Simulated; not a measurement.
# CO on a Na(100) slab cut from the Im-3m phase: a line through an energy map, part 2 of 2

One line of a two-coordinate grid on CO on a Na(100) slab cut from the Im-3m phase (12 atoms of substrate and one adsorbate in a 2 × 2 cell): position of C13 along the diagonal of the surface cell, from above Na9 is varied, at height of C13 above the plane of Na9 = 3.53 Å.

DFT PBE, scalar-relativistic, plane waves, PAW. Earlier steps stand in the parts before.

### 5 Grid point (0.74 Å, 3.53 Å)

Contents of input.yaml:

```yaml
crystal:
  lattice:
    - [8.3906381142, 0.0, 0.0]
    - [0.0, 8.3906381142, 0.0]
    - [0.0, 0.0, 22.3453190567]
  atoms:
    - { symbol: Na, position: [0.25, 0.25, 0.1790084084] }
    - { symbol: Na, position: [0.25, 0.75, 0.1790084084] }
    - { symbol: Na, position: [0.75, 0.25, 0.1790084084] }
    - { symbol: Na, position: [0.75, 0.75, 0.1790084084] }
    - { symbol: Na, position: [0.0, 0.0, 0.2728830818] }
    - { symbol: Na, position: [0.0, 0.5, 0.2728830818] }
    - { symbol: Na, position: [0.5, 0.0, 0.2728830818] }
    - { symbol: Na, position: [0.5, 0.5, 0.2728830818] }
    - { symbol: Na, position: [0.25, 0.25, 0.3667577552] }
    - { symbol: Na, position: [0.25, 0.75, 0.3667577552] }
    - { symbol: Na, position: [0.75, 0.25, 0.3667577552] }
    - { symbol: Na, position: [0.75, 0.75, 0.3667577552] }
    - { symbol: C, position: [0.3125, 0.3125, 0.5247326756] }
    - { symbol: O, position: [0.3125, 0.3125, 0.5761975931] }
basis:
  ecutwfc: 420
kpoints:
  mp_grid: { grid: [3, 3, 1] }
hamiltonian:
  xc: pbe
scf:
  occupations: { method: gaussian, width: 0.1 }
output:
  forces: true
  eigenvalues: true
efield:
  axis: 3
  dipole_correction: true
  ramp_width: 0.04
```

The run is started by

```console
> dft run input.yaml --threads 4 --pin off --max-ram 12288MiB --backend cpu --events-out ev --progress --plain --runs-dir out
```

Standard output (excerpt; [...] marks lines left out):

```text
Warning: RAYON_NUM_THREADS=4 ignored (pool sized by the plan → 4); use --threads N
[...]
Pseudopotentials: kind: paw
Pseudopotential: Na, paw, valence charge 9, recommended cutoff 420 eV (normal), Na.paw
Pseudopotential: C, paw, valence charge 4, recommended cutoff 420 eV (normal), C.paw
Pseudopotential: O, paw, valence charge 6, recommended cutoff 420 eV (normal), O.paw
Functional definition: PBE
[...]
Crystal: 14 atoms, lattice volume = 1573.173 Å³
Basis set: ecut = 420 eV, 30687 PW (Γ), exchange–correlation on 120×120×300 points (8 copies of the dense FFT grid, shifted against one another)
Bands: 73, of which v1, the nominal top of the filled ones, is band 59 counted from 1 (58 counted from 0)
Symmetry: 2 space group operations
Space group: Cm (ITA 8), of the structure as read, at distance tolerance 1.2e-4 Å
k-points: 4 of 9 (time reversal used)
[...]
WARN: efield: at this solve's end the planar-averaged density reaches 1.89e-5 e/Å³ inside the ramp window [0.8129, 0.9424] (bound 1e-5 e/Å³); by the running means of the window's planes the mean density over a ramp is at most 1.35e-5 e/Å³, which is held to the bound (the quickstart, § The [...]
SCF converged after 10 iterations
Free energy (F): -18651.808570 eV
[...]
E sigma→0 (E₀):  -18651.784445 eV
Entropy (-TS):   -0.048251 eV (-3.447 meV/atom)
Fermi energy:    -1.365980 eV
Dipole field:    D = -0.007097 V/Å  (p = -0.061698 e·Å, saw-weighted, corrected)
Work function:   Φ+ = 2.8916 eV   Φ− = 2.7329 eV
Levels:          The Fermi level and band energies are counted from a zero that moves with the ramp; work functions are not
Vacuum region:   at the solve's end the planar-averaged density reaches 1.89e-5 e/Å³ inside the ramp window [0.8129, 0.9424] (bound 1e-5 e/Å³); by the running means of the window's planes the mean density over a ramp is at most 1.35e-5 e/Å³, which is held to the bound (the quickstart, § [...]
--- Forces (eV/Å), atoms counted from 1 ---
  atom   1  Na    -0.00504983    -0.00504983     0.01607873
  atom   2  Na     0.00666847     0.00557976     0.00504253
  atom   3  Na     0.00557976     0.00666847     0.00504253
  atom   4  Na    -0.00568884    -0.00568884     0.01529252
  atom   5  Na     0.00577046     0.00577046    -0.00048846
  atom   6  Na    -0.00138701    -0.00570698    -0.00146475
  atom   7  Na    -0.00570698    -0.00138701    -0.00146475
  atom   8  Na     0.00196468     0.00196468    -0.00374478
[...]
--- Band table (eV) ---
[...]
```

Run time: 14 s. Hardware: 4 threads of Arm Neoverse V1, shared host; peak memory 2.3 GiB.

Read from this run: work function 2.89 eV (top face), 2.73 eV (bottom face); gap on the mesh 0.05 eV, too small against the smearing to count; dipole along +c -0.062 e·Å per cell.

### 6 The run at (1.48 Å, 3.53 Å)

Changes to input.yaml since step 5:

```diff
@@ -18,4 +18,4 @@
     - { symbol: Na, position: [0.75, 0.75, 0.3667577552] }
-    - { symbol: C, position: [0.3125, 0.3125, 0.5247326756] }
-    - { symbol: O, position: [0.3125, 0.3125, 0.5761975931] }
+    - { symbol: C, position: [0.375, 0.375, 0.5247326756] }
+    - { symbol: O, position: [0.375, 0.375, 0.5761975931] }
 basis:
```

The run is started by

```console
> dft run input.yaml --threads 4 --pin off --max-ram 12288MiB --backend cpu --events-out ev --progress --plain --runs-dir out
```

Standard output (excerpt; [...] marks lines left out):

```text
Warning: RAYON_NUM_THREADS=4 ignored (pool sized by the plan → 4); use --threads N
[...]
[... 5 set-up lines as earlier in the session ...]
[...]
Crystal: 14 atoms, lattice volume = 1573.173 Å³
Basis set: ecut = 420 eV, 30687 PW (Γ), exchange–correlation on 120×120×300 points (8 copies of the dense FFT grid, shifted against one another)
Bands: 73, of which v1, the nominal top of the filled ones, is band 59 counted from 1 (58 counted from 0)
[... 2 set-up lines as earlier in the session ...]
k-points: 4 of 9 (time reversal used)
[...]
WARN: efield: at this solve's end the planar-averaged density reaches 1.89e-5 e/Å³ inside the ramp window [0.8129, 0.9424] (bound 1e-5 e/Å³); by the running means of the window's planes the mean density over a ramp is at most 1.35e-5 e/Å³, which is held to the bound (the quickstart, § The [...]
SCF converged after 10 iterations
Free energy (F): -18651.789585 eV
[...]
E sigma→0 (E₀):  -18651.765224 eV
Entropy (-TS):   -0.048722 eV (-3.480 meV/atom)
Fermi energy:    -1.369764 eV
Dipole field:    D = -0.007564 V/Å  (p = -0.065763 e·Å, saw-weighted, corrected)
Work function:   Φ+ = 2.9022 eV   Φ− = 2.7331 eV
Levels:          The Fermi level and band energies are counted from a zero that moves with the ramp; work functions are not
Vacuum region:   at the solve's end the planar-averaged density reaches 1.89e-5 e/Å³ inside the ramp window [0.8129, 0.9424] (bound 1e-5 e/Å³); by the running means of the window's planes the mean density over a ramp is at most 1.35e-5 e/Å³, which is held to the bound (the quickstart, § [...]
--- Forces (eV/Å), atoms counted from 1 ---
  atom   1  Na    -0.00672421    -0.00672421     0.01379770
  atom   2  Na     0.00938709     0.00749776     0.00740562
  atom   3  Na     0.00749776     0.00938709     0.00740562
  atom   4  Na    -0.00813539    -0.00813539     0.01313536
  atom   5  Na     0.00633033     0.00633033    -0.00068251
  atom   6  Na    -0.00331807    -0.00651701    -0.00138848
  atom   7  Na    -0.00651701    -0.00331807    -0.00138848
  atom   8  Na     0.00442927     0.00442927    -0.00637495
[...]
--- Band table (eV) ---
[...]
```

Wall time 15 s (4 threads of Arm Neoverse V1, shared host); peak memory 2.3 GiB.

From the log: work function 2.90 eV (top face), 2.73 eV (bottom face); gap on the mesh 0.05 eV, too small against the smearing to count; dipole along +c -0.066 e·Å per cell.

### 7 Point (2.22 Å, 3.53 Å)

Changes to input.yaml since step 6:

```diff
@@ -18,4 +18,4 @@
     - { symbol: Na, position: [0.75, 0.75, 0.3667577552] }
-    - { symbol: C, position: [0.375, 0.375, 0.5247326756] }
-    - { symbol: O, position: [0.375, 0.375, 0.5761975931] }
+    - { symbol: C, position: [0.4375, 0.4375, 0.5247326756] }
+    - { symbol: O, position: [0.4375, 0.4375, 0.5761975931] }
 basis:
```

The run is started by

```console
> dft run input.yaml --threads 4 --pin off --max-ram 12288MiB --backend cpu --events-out ev --progress --plain --runs-dir out
```

Standard output (excerpt; [...] marks lines left out):

```text
Warning: RAYON_NUM_THREADS=4 ignored (pool sized by the plan → 4); use --threads N
[...]
[... 5 set-up lines as earlier in the session ...]
[...]
Crystal: 14 atoms, lattice volume = 1573.173 Å³
Basis set: ecut = 420 eV, 30687 PW (Γ), exchange–correlation on 120×120×300 points (8 copies of the dense FFT grid, shifted against one another)
Bands: 73, of which v1, the nominal top of the filled ones, is band 59 counted from 1 (58 counted from 0)
[... 2 set-up lines as earlier in the session ...]
k-points: 4 of 9 (time reversal used)
[...]
WARN: efield: at this solve's end the planar-averaged density reaches 1.89e-5 e/Å³ inside the ramp window [0.8129, 0.9424] (bound 1e-5 e/Å³); by the running means of the window's planes the mean density over a ramp is at most 1.35e-5 e/Å³, which is held to the bound (the quickstart, § The [...]
SCF converged after 9 iterations
Free energy (F): -18651.774779 eV
[...]
E sigma→0 (E₀):  -18651.750217 eV
Entropy (-TS):   -0.049125 eV (-3.509 meV/atom)
Fermi energy:    -1.373190 eV
Dipole field:    D = -0.008053 V/Å  (p = -0.070010 e·Å, saw-weighted, corrected)
Work function:   Φ+ = 2.9124 eV   Φ− = 2.7324 eV
Levels:          The Fermi level and band energies are counted from a zero that moves with the ramp; work functions are not
Vacuum region:   at the solve's end the planar-averaged density reaches 1.89e-5 e/Å³ inside the ramp window [0.8129, 0.9424] (bound 1e-5 e/Å³); by the running means of the window's planes the mean density over a ramp is at most 1.35e-5 e/Å³, which is held to the bound (the quickstart, § [...]
--- Forces (eV/Å), atoms counted from 1 ---
  atom   1  Na    -0.00404123    -0.00404123     0.01153352
  atom   2  Na     0.00695155     0.00462997     0.00962281
  atom   3  Na     0.00462997     0.00695155     0.00962281
  atom   4  Na    -0.00618302    -0.00618302     0.01114965
  atom   5  Na     0.00398362     0.00398362    -0.00129731
  atom   6  Na    -0.00255694    -0.00423050    -0.00124117
  atom   7  Na    -0.00423050    -0.00255694    -0.00124117
  atom   8  Na     0.00345998     0.00345998    -0.00818823
[...]
--- Band table (eV) ---
[...]
```

It took 14 s on 4 threads of Arm Neoverse V1, shared host; peak memory 2.3 GiB.

Read from this run: work function 2.91 eV (top face), 2.73 eV (bottom face); gap on the mesh 0.05 eV, too small against the smearing to count; dipole along +c -0.070 e·Å per cell.

### 8 Point (2.97 Å, 3.53 Å)

Changes to input.yaml since step 7:

```diff
@@ -18,4 +18,4 @@
     - { symbol: Na, position: [0.75, 0.75, 0.3667577552] }
-    - { symbol: C, position: [0.4375, 0.4375, 0.5247326756] }
-    - { symbol: O, position: [0.4375, 0.4375, 0.5761975931] }
+    - { symbol: C, position: [0.5, 0.5, 0.5247326756] }
+    - { symbol: O, position: [0.5, 0.5, 0.5761975931] }
 basis:
```

The run is started by

```console
> dft run input.yaml --threads 4 --pin off --max-ram 12288MiB --backend cpu --events-out ev --progress --plain --runs-dir out
```

Standard output (excerpt; [...] marks lines left out):

```text
Warning: RAYON_NUM_THREADS=4 ignored (pool sized by the plan → 4); use --threads N
[...]
[... 5 set-up lines as earlier in the session ...]
[...]
Crystal: 14 atoms, lattice volume = 1573.173 Å³
Basis set: ecut = 420 eV, 30687 PW (Γ), exchange–correlation on 120×120×300 points (8 copies of the dense FFT grid, shifted against one another)
Bands: 73, of which v1, the nominal top of the filled ones, is band 59 counted from 1 (58 counted from 0)
[... 2 set-up lines as earlier in the session ...]
k-points: 3 of 9
[...]
WARN: efield: at this solve's end the planar-averaged density reaches 1.89e-5 e/Å³ inside the ramp window [0.8129, 0.9424] (bound 1e-5 e/Å³); by the running means of the window's planes the mean density over a ramp is at most 1.35e-5 e/Å³, which is held to the bound (the quickstart, § The [...]
SCF converged after 9 iterations
Free energy (F): -18651.769800 eV
[...]
E sigma→0 (E₀):  -18651.745162 eV
Entropy (-TS):   -0.049276 eV (-3.520 meV/atom)
Fermi energy:    -1.374536 eV
Dipole field:    D = -0.008180 V/Å  (p = -0.071114 e·Å, saw-weighted, corrected)
Work function:   Φ+ = 2.9158 eV   Φ− = 2.7329 eV
Levels:          The Fermi level and band energies are counted from a zero that moves with the ramp; work functions are not
Vacuum region:   at the solve's end the planar-averaged density reaches 1.89e-5 e/Å³ inside the ramp window [0.8129, 0.9424] (bound 1e-5 e/Å³); by the running means of the window's planes the mean density over a ramp is at most 1.35e-5 e/Å³, which is held to the bound (the quickstart, § [...]
--- Forces (eV/Å), atoms counted from 1 ---
  atom   1  Na     0.00122440     0.00122440     0.01049117
  atom   2  Na     0.00122440    -0.00122440     0.01049117
  atom   3  Na    -0.00122440     0.00122440     0.01049117
  atom   4  Na    -0.00122440    -0.00122440     0.01049117
  atom   5  Na    -0.00000000     0.00000000    -0.00160429
  atom   6  Na    -0.00000000     0.00000000    -0.00116679
  atom   7  Na    -0.00000000     0.00000000    -0.00116679
  atom   8  Na    -0.00000000    -0.00000000    -0.00878649
[...]
--- Band table (eV) ---
[...]
```

It took 9.2 s on 4 threads of Arm Neoverse V1, shared host; peak memory 1.9 GiB.

This gives work function 2.92 eV (top face), 2.73 eV (bottom face); gap on the mesh 0.05 eV, too small against the smearing to count; dipole along +c -0.071 e·Å per cell.

### 9 Results

This closing draws on all 2 parts.

| position of C13 along the diagonal of the surface cell, from above Na9 (Å) | step | energy (meV) | slope (meV per Å) | band gap on the k-mesh (eV) | dipole moment (e·Å) |
| --- | --- | --- | --- | --- | --- |
| 0.00 | 3 | 0 | 0.0 | 0.056 | −0.060 |
| 0.74 | 5 | 9 | 22.4 | 0.054 | −0.062 |
| 1.48 | 6 | 28 | 25.2 | 0.052 | −0.066 |
| 2.22 | 7 | 43 | 13.6 | 0.051 | −0.070 |
| 2.97 | 8 | 48 | 0.0 | 0.050 | −0.071 |
| 3.71 | – | 43 | −13.6 | 0.051 | −0.070 |
| 4.45 | – | 28 | −25.2 | 0.052 | −0.066 |
| 5.19 | – | 9 | −22.4 | 0.054 | −0.062 |

Energies count from the lowest point of the line. Rows without a step come from runs not printed here or follow by symmetry. Slopes come from the forces (and the stress, where the cell changes), not from differences of energies.

| run | outcome |
| --- | --- |
| step 4, run with occupations.method cold, occupations.width 0.005 (against step 3) | +0.6 meV/atom; the largest force goes from 1.25 to 1.22 eV/Å |

**Reading.** The lowest point of the line is at 0.00 Å. The highest point computed, at 2.97 Å, lies 48 meV above the lowest. This is one cut through a surface in two coordinates; the map's lowest point lies off it. The host is rigid and the atom is kept to this plane, so wells and barriers of the map are not those of diffusion. The runs have no spin polarisation; an open-shell atom or a torn bond's fragment regains its moment more than about 2.3 Å from its partners, so points where that holds lie too high, by up to some tenths of an eV; an intact closed-shell molecule is not affected.
